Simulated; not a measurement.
**C2H4BFO: trial inputs and their diagnosis**

3 inputs were typed for C2H4BFO. Each is run as it stands; the log then has to tell whether the result can be used.

Method: the settings change from run to run; program: unnamed code, Gaussian basis.

## (1) The geometry

The structure was relaxed beforehand with PBE0-D4 in a triple-zeta def2 set.

SMILES `C=C(F)BO`, 9 atoms, charge 0, spin multiplicity 1.

Atoms are counted from 1 here; the program's logs count them from 0.

Bond lengths: C1–C2 1.326 Å, C1–H6 1.082 Å, C1–H7 1.084 Å, C2–F3 1.362 Å, C2–B4 1.557 Å, B4–O5 1.347 Å, B4–H8 1.195 Å, O5–H9 0.964 Å. Angles: C2–C1–H6 118.6°, C2–C1–H7 122.5°, H6–C1–H7 118.9°, C1–C2–F3 118.8°, C1–C2–B4 126.5°, F3–C2–B4 114.7°, C2–B4–O5 120.4°, C2–B4–H8 120.9°, O5–B4–H8 118.8°, B4–O5–H9 112.4°.

## (2) Attempt 1

in.yaml

```yaml
crystal:
  periodic: [false, false, false]
  atoms:
    - {symbol: C, position_ang: [-1.169433, 0.333275, 0.990780]}
    - {symbol: C, position_ang: [0.006548, 0.240783, 0.386102]}
    - {symbol: F, position_ang: [1.081325, 0.862917, 0.944724]}
    - {symbol: B, position_ang: [0.311563, -0.523888, -0.935631]}
    - {symbol: O, position_ang: [1.559105, -0.536453, -1.442312]}
    - {symbol: H, position_ang: [-2.021565, -0.162031, 0.544705]}
    - {symbol: H, position_ang: [-1.307936, 0.885395, 1.913010]}
    - {symbol: H, position_ang: [-0.551616, -1.109039, -1.518534]}
    - {symbol: H, position_ang: [2.180511, -0.037360, -0.899944]}
basis:
  gaussian: {orbitals: ANO-RCC-VTZP}
hamiltonian: {xc: {name: wB97X-D}}
```

Launch:

```bash
> dft run in.yaml --threads 2 --pin off --events-out ev --progress --plain --max-ram 4352MiB
```

Standard output:

```text
Error: YAML parse error: error: line 15 column 19: hamiltonian.xc: no functional is named "wB97X-D"; the names, which are not case-sensitive, are SVWN5, SPW92, PBE, PBE0, PBEsol, revPBE, revPBE0, RPBE, rPW86-PBE, HSE06, wPBEh, LC-wPBE, HISS, HF, BLYP, B3LYP, B3LYP5, BHLYP, CAM-B3LYP, r2SCAN, r2SCANh, r2SCAN0, r2SCAN50, B97, wB97, wB97X, wB97X-V, B97M-V, wB97M-V, B2PLYP, B2GP-PLYP, PBE0-DH, PBE-QIDH
  --> <input>:15:19
   |
13 | basis:
14 |   gaussian: {orbitals: ANO-RCC-VTZP}
15 | hamiltonian: {xc: {name: wB97X-D}}
   |                   ^ hamiltonian.xc: no functional is named "wB97X-D"; the names, which are not case-sensitive, are SVWN5, SPW92, PBE, PBE0, PBEsol, revPBE, revPBE0, RPBE, rPW86-PBE, HSE06, wPBEh, LC-wPBE, HISS, HF, BLYP, B3LYP, B3LYP5, BHLYP, CAM-B3LYP, r2SCAN, r2SCANh, r2SCAN0, r2SCAN50, B97, wB97, wB97X, wB97X-V, B97M-V, wB97M-V, B2PLYP, B2GP-PLYP, PBE0-DH, PBE-QIDH
```

Wall time 0.05 s (2 threads of Arm Neoverse V2, shared host).

Diagnosis: Refused before any calculation. The method's name isn't one that the program takes here. Fix: name a functional that the program knows.

## (3) Attempt 2

in.yaml

```yaml
crystal:
  periodic: [false, false, false]
  atoms:
    - {symbol: C, position_ang: [-1.169433, 0.333275, 0.990780]}
    - {symbol: C, position_ang: [1.381325, 0.912917, 0.944724]}
    - {symbol: F, position_ang: [1.081325, 0.862917, 0.944724]}
    - {symbol: B, position_ang: [0.311563, -0.523888, -0.935631]}
    - {symbol: O, position_ang: [1.559105, -0.536453, -1.442312]}
    - {symbol: H, position_ang: [-2.021565, -0.162031, 0.544705]}
    - {symbol: H, position_ang: [-1.307936, 0.885395, 1.913010]}
    - {symbol: H, position_ang: [-0.551616, -1.109039, -1.518534]}
    - {symbol: H, position_ang: [2.180511, -0.037360, -0.899944]}
basis:
  gaussian: {orbitals: pcseg-2, nuclear_model: gaussian}
hamiltonian: {xc: {name: B97M-V}, pseudopotentials: {relativity: none}}
```

Launched as before.

Standard output, cut to the lines that bear on the results:

```text
Functional definition: B97M-V
  name "B97M-V"
  cite "Mardirossian & Head-Gordon, J. Chem. Phys. 142, 074111 (2015) doi:10.1063/1.4907719"
  cite "Becke, J. Chem. Phys. 107, 8554 (1997) doi:10.1063/1.475007"
  cite "Vydrov & Van Voorhis, J. Chem. Phys. 133, 244103 (2010) doi:10.1063/1.3521275"
  # Of w^i u^j: cxij and so on, Table III.
[...]
  gx(w, u) = cx00 + cx01*u + cx02*u^2 + (cx10 + cx11*u)*w
  gss(w, u) = css00 + css02*u^2 + css10*w + (css32*w^3 + css42*w^4)*u^2
  gos(w, u) = cos00 + cos01*u + cos03*u^3 + cos10*w + cos32*w^3*u^2
[...]
      + integral(e_c_pw_mod_opposite_spin*gos(b97_w_opposite, b97_u_opposite)) + vv10(b, c)
1015 factors; their error is unknown
[...]
a density is far from that of the atoms, so the factors are made again for it
1309 factors; integrals over basis functions are off by at most 7.5e-4 eV
mean field -6984.15816956 eV, -256.6630786990 hartree, gradient 5.1e-5 eV, S^2 0.000000; 0 other end points of the search recorded, 0 dependent functions left out
reference -6984.15823479 eV, -256.6630810961 hartree; 19, 19 occupied and 187, 187 virtual orbitals, 1309 factors
Total energy: -6984.15823479 eV, -256.6630810961 hartree
```

Run time: 24 s. Hardware: 2 threads of Arm Neoverse V2, shared host; peak memory 0.48 GiB.

Diagnosis: The run converged, but a converged run isn't a right one. One atom was put on top of another. The shortest distance is 0.30 Å (C2–F3), against 0.96 Å in the relaxed molecule. Its energy is no property of the relaxed molecule. Fix: restore the atom's position.

## (4) Attempt 3

in.yaml

```yaml
crystal:
  periodic: [true, true, true]
  atoms:
    - {symbol: C, position_ang: [-1.169433, 0.333275, 0.990780]}
    - {symbol: C, position_ang: [0.006548, 0.240783, 0.386102]}
    - {symbol: F, position_ang: [1.081325, 0.862917, 0.944724]}
    - {symbol: B, position_ang: [0.311563, -0.523888, -0.935631]}
    - {symbol: O, position_ang: [1.559105, -0.536453, -1.442312]}
    - {symbol: H, position_ang: [-2.021565, -0.162031, 0.544705]}
    - {symbol: H, position_ang: [-1.307936, 0.885395, 1.913010]}
    - {symbol: H, position_ang: [-0.551616, -1.109039, -1.518534]}
    - {symbol: H, position_ang: [2.180511, -0.037360, -0.899944]}
basis:
  gaussian: {orbitals: def2-SVP, fitting: {mean_field: cc-pVTZ-jkfit}, final_grid: {core_spheres: 20, valence_spheres: 16, degree: 47}}
hamiltonian: {xc: {name: CAM-B3LYP}, dispersion: d3bjatm}
accuracy: high
output: {forces: true}
```

Launched as before.

Standard output:

```text
Error: YAML parse error: error: line 2 column 3: crystal: missing field `lattice` (a structure is typed as `lattice` and `atoms`, a molecule's as `atoms` in Å alone, or read from a run's directory, `checkpoint`)
 --> <input>:2:3
  |
1 | crystal:
2 |   periodic: [true, true, true]
  |   ^ crystal: missing field `lattice` (a structure is typed as `lattice` and `atoms`, a molecule's as `atoms` in Å alone, or read from a run's directory, `checkpoint`)
3 |   atoms:
4 |     - {symbol: C, position_ang: [-1.169433, 0.333275, 0.990780]}
  |
```

Wall time 0.05 s (2 threads of Arm Neoverse V2, shared host).

Diagnosis: The program refused the input. The molecule is marked periodic without a cell. Fix: set periodic to false, or give a lattice.

## (5) Summary

```csv
attempt,level,ended,cause,time
1,wB97X-D/ANO-RCC-VTZP,refused,the method's name isn't one that the program takes here,0.05 s
2,B97M-V/pcseg-2,converged,one atom was put on top of another,24 s
3,CAM-B3LYP/def2-SVP,refused,the molecule is marked periodic without a cell,0.05 s
```

2 refused, 1 converged. A refusal costs next to no computing time. The dangerous case is the input that converges on a wrong geometry, charge, spin, basis or grid: often only a look at the input shows it.
